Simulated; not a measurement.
**Li2MnO2: symmetry broken, then relaxed**

The task, for Li2MnO2: break the symmetry and see whether a relaxation comes back and disturb the structure and relax it again.

Program: an electronic-structure code. Level of theory: DFT PBE+U, scalar-relativistic, plane waves, PAW. These are calculated values, not measurements.

3 further runs of the same task are left out: 3 set aside as unsound or not needed.

### Step 1. Starting point

The structure is trigonal, space group P-3m1 (No. 164). The conventional cell has a = 3.224 Å, b = 3.224 Å, c = 5.323 Å, α = 90.00°, β = 90.00°, γ = 120.00°. Li (site symmetry 3m) has 4 O at 1.97 to 2.03 Å as nearest neighbours. Around Mn (site symmetry -3m) lie 6 O at 2.28 Å. O (site symmetry 3m) is surrounded by 4 Li at 1.97 to 2.03 Å and 3 Mn at 2.28 Å.

As a file:

```xyz
5
Lattice="3.2236 0.0000 0.0000 -1.6118 2.7917 0.0000 0.0000 0.0000 5.3228" Properties=species:S:1:pos:R:3 pbc="T T T"
Li    1.6118    0.9306    1.9666
Li    0.0000    1.8611    3.3562
Mn    0.0000    0.0000    0.0000
O     0.0000    1.8611    1.3235
O     1.6118    0.9306    3.9993
```

It is the result of an earlier relaxation at this level (volume 9.58 Å³/atom; gap on the mesh: 2.46 eV, site moments up to 4.3 μB).

### Step 2. The reference cell

The reference gives a free energy of -5445.4772 eV, pressure 0.00 GPa, largest force 0.002 eV/Å and gap on the mesh 2.46 eV. It was computed beforehand with the settings of the runs below.

### Step 3. Breaking the symmetry

All atoms moved at random, sigma 0.15 Å a component, cell strained at random, sigma 0.03. Displacements in the unstrained cell, with the mean shift removed:

```
atom  ux (Å)  uy (Å)  uz (Å)
 Li1   0.078  -0.038   0.007
 Li2  -0.180  -0.055   0.230
 Mn3  -0.122  -0.131  -0.048
  O4   0.122   0.098  -0.134
  O5   0.102   0.126  -0.053
```

Strain (xx, yy, zz, yz, xz, xy; engineering shear): (0.0151, -0.0296, 0.0120, 0.0666, -0.0168, 0.0337).

### Step 4. The disturbed cell, one point

File input.yaml:

```yaml
crystal:
  lattice:
    - [3.2723001621, 0.0543496189, -0.0271293116]
    - [-1.5890819303, 2.6819407811, 0.1064744948]
    - [-0.0447961544, 0.1771466868, 5.3863861287]
  atoms:
    - { symbol: Li, position: [0.6839502623, 0.3196206906, 0.3707066221] }
    - { symbol: Li, position: [0.2676321994, 0.646793962, 0.6736637181] }
    - { symbol: Mn, position: [-0.0614549362, -0.0469100133, -0.0090933404], spin: 4.74 }
    - { symbol: O, position: [0.3889703225, 0.7019423914, 0.2233992367] }
    - { symbol: O, position: [0.720902152, 0.3785529692, 0.7413237635] }
basis:
  ecutwfc: 420
kpoints:
  mp_grid: { grid: [9, 9, 4] }
hamiltonian:
  xc: pbe
  hubbard: { sites: [{ species: Mn, l: d, u_eff: 3.9 }] }
scf:
  occupations: { method: gaussian, width: 0.05 }
output:
  forces: true
  stress: true
  eigenvalues: true
  populations: true
magnetization:
  spin_polarized: true
```

Command:

```console
$ dft run input.yaml --threads 1 --pin off --max-ram 2560MiB --backend cpu --events-out ev --progress --plain --runs-dir out
```

Output (excerpt; [...] marks lines left out):

```text
Warning: RAYON_NUM_THREADS=1 ignored (pool sized by the plan → 1); use --threads N
Li: projections on atomic orbitals take those of the free atom 1s2 2s1, of charge +0.00 (hamiltonian.pseudopotentials.projection_atoms); the dataset's partial waves leave at most 8.9e-11 of an orbital's norm unspanned inside its sphere
Mn: projections on atomic orbitals take those of the free atom [Ne] 3s2 3p6 3d5 4s2, of charge +0.00 (hamiltonian.pseudopotentials.projection_atoms); the dataset's partial waves leave at most 9.0e-7 of an orbital's norm unspanned inside its sphere
O: projections on atomic orbitals take those of the free atom [He] 2s2 2p4, of charge +0.00 (hamiltonian.pseudopotentials.projection_atoms); the dataset's partial waves leave at most 1.9e-8 of an orbital's norm unspanned inside its sphere
[...]
Pseudopotentials: kind: paw
Pseudopotential: Li, paw, valence charge 3, recommended cutoff 420 eV (normal), Li.paw
Pseudopotential: Mn, paw, valence charge 15, recommended cutoff 420 eV (normal), Mn.paw
Pseudopotential: O, paw, valence charge 6, recommended cutoff 420 eV (normal), O.paw
Functional definition: PBE
[...]
Crystal: 5 atoms, lattice volume = 47.679 Å³
Basis set: ecut = 420 eV, 929 PW (Γ), exchange–correlation on 48×48×80 points (8 copies of the dense FFT grid, shifted against one another)
Bands: 24, of which v1, the nominal top of the filled ones, is band 17 counted from 1 (16 counted from 0)
Symmetry: 1 space group operations
[...]
SCF converged after 12 iterations
Magnetization: 5.0000 μB (19.0000 up, 14.0000 down)
Absolute magnetization: 5.0013 μB (∫|ρ↑−ρ↓|, with the PAW one-centre terms)
Spin contamination: 0.0067 ħ² per cell (⟨S²⟩ above its minimum at these occupations)
Per-site moments (μB) at R_I (Å): [(0.00499144049801881, 0.7838250156856751), (0.0035725489637441423, 0.6563657823650683), (3.976939713173013, 0.8213369584006375), (0.1012106397516476, 0.7838250156856751), (0.07882273692351183, 0.6563657823650683)]
Free energy (F): -5444.663786 eV
[...]
E sigma→0 (E₀):  -5444.663786 eV
Fermi energy:    8.653642 eV
[...]
--- Forces (eV/Å), atoms counted from 1 ---
  atom   1  Li    -0.11592838     0.22268028    -0.06385635
  atom   2  Li     2.63239422     1.46466254    -1.42005832
  atom   3  Mn     0.80303009     0.53154232     0.60510710
  atom   4  O     -0.99595335    -0.72536620     0.69144226
  atom   5  O     -2.32352755    -1.49351285     0.18735713
[...]
--- Stress (GPa, compression-positive) ---
        9.812275       4.359763      -5.245302
        4.359745      10.601352      -6.342226
       -5.245293      -6.342201       7.976769
  P = ⅓ Tr σ = 9.4635 GPa (94.635 kbar)
--- Band table (eV; the first three rows and the last of 326) ---
[... band rows left out ...]
[...]
Occupation matrices written to <dir>
--- Löwdin populations: 5 sites ---
  site symbol       q [e]    m [muB]
     0     Li      2.2925     0.0100
     1     Li      2.2883     0.0111
     2     Mn     13.7813     4.6763
     3      O      7.1517     0.1480
     4      O      7.1997     0.1203
  spilling = 0.008681 (of n_electrons = 33.000000)
```

Wall time 60 s (1 thread of Arm Neoverse V1, shared host); peak memory 0.7 GiB.

Site by site:

```
atom  moment in the atom's sphere (μB)  Löwdin electrons
 Li1                              0.00              2.29
 Li2                              0.00              2.29
 Mn3                              3.98             13.78
  O4                              0.10              7.15
  O5                              0.08              7.20
```

The Löwdin counts miss 0.29 of the 33 electrons, which the atomic orbitals do not span, so they are no charges.

### Step 5. The same system, input altered

Edit input.yaml of step 4 so:

```diff
@@ -20,8 +20,9 @@
   occupations: { method: gaussian, width: 0.05 }
+  max_iter: 50
 output:
   forces: true
+  eigenvalues: true
   stress: true
-  eigenvalues: true
-  populations: true
 magnetization:
   spin_polarized: true
+  initial_magnetization: 7
```

Command:

```console
$ dft run input.yaml --threads 1 --pin off --max-ram 2560MiB --backend cpu --events-out ev --progress --plain --runs-dir out
```

Output (excerpt; [...] marks lines left out):

```text
Warning: RAYON_NUM_THREADS=1 ignored (pool sized by the plan → 1); use --threads N
Li: projections on atomic orbitals take those of the free atom 1s2 2s1, of charge +0.00 (hamiltonian.pseudopotentials.projection_atoms); the dataset's partial waves leave at most 8.9e-11 of an orbital's norm unspanned inside its sphere
Mn: projections on atomic orbitals take those of the free atom [Ne] 3s2 3p6 3d5 4s2, of charge +0.00 (hamiltonian.pseudopotentials.projection_atoms); the dataset's partial waves leave at most 9.0e-7 of an orbital's norm unspanned inside its sphere
O: projections on atomic orbitals take those of the free atom [He] 2s2 2p4, of charge +0.00 (hamiltonian.pseudopotentials.projection_atoms); the dataset's partial waves leave at most 1.9e-8 of an orbital's norm unspanned inside its sphere
[...]
[... 2 set-up lines as earlier in the session ...]
[...]
Per-site moments (μB) at R_I (Å): [(0.004991602174305089, 0.7838250156856751), (0.003572645061220198, 0.6563657823650683), (3.9769387886499064, 0.8213369584006375), (0.10121010317411858, 0.7838250156856751), (0.07882164125198934, 0.6563657823650683)]
Free energy (F): -5444.663786 eV
[...]
E sigma→0 (E₀):  -5444.663786 eV
Fermi energy:    8.653638 eV
[...]
--- Forces (eV/Å), atoms counted from 1 ---
  atom   1  Li    -0.11592869     0.22267836    -0.06385970
  atom   2  Li     2.63240296     1.46466764    -1.42006567
  atom   3  Mn     0.80304015     0.53155113     0.60509564
  atom   4  O     -0.99595468    -0.72536708     0.69144417
  atom   5  O     -2.32353385    -1.49351623     0.18735709
[...]
--- Stress (GPa, compression-positive) ---
        9.812372       4.359780      -5.245291
        4.359761      10.601430      -6.342214
       -5.245282      -6.342188       7.976816
  P = ⅓ Tr σ = 9.4635 GPa (94.635 kbar)
--- Band table (eV; the first three rows and the last of 326) ---
[... band rows left out ...]
[...]
Occupation matrices written to <dir>
```

Wall time 75 s (1 thread of Arm Neoverse V1, shared host); peak memory 0.72 GiB.

### Step 6. Can this result be trusted?

The run converged and reported no error. Convergence says nothing about whether the input makes sense.

The suspect setting: magnetization.initial_magnetization is 7. What could go wrong: unphysical spin. Here it did no harm, as the sound run's energy shows (within 1 meV an atom).

The way back: delete magnetization.initial_magnetization (the default then holds).

```
    run     ending  energy change  pressure (GPa)  gap (eV)  abs. moment (μB)  force (eV/Å)  cycles  time
 step 4  converged              0             9.5      2.23              5.00          3.33      12  60 s
altered  converged   0.0 meV/atom             9.5      2.23              5.00          3.33      14  75 s
```

The changed input (spin start) leaves the energy the same to the digits printed. Cost: 14 SCF cycles against 12.

(Continued in part 2 of 2.)
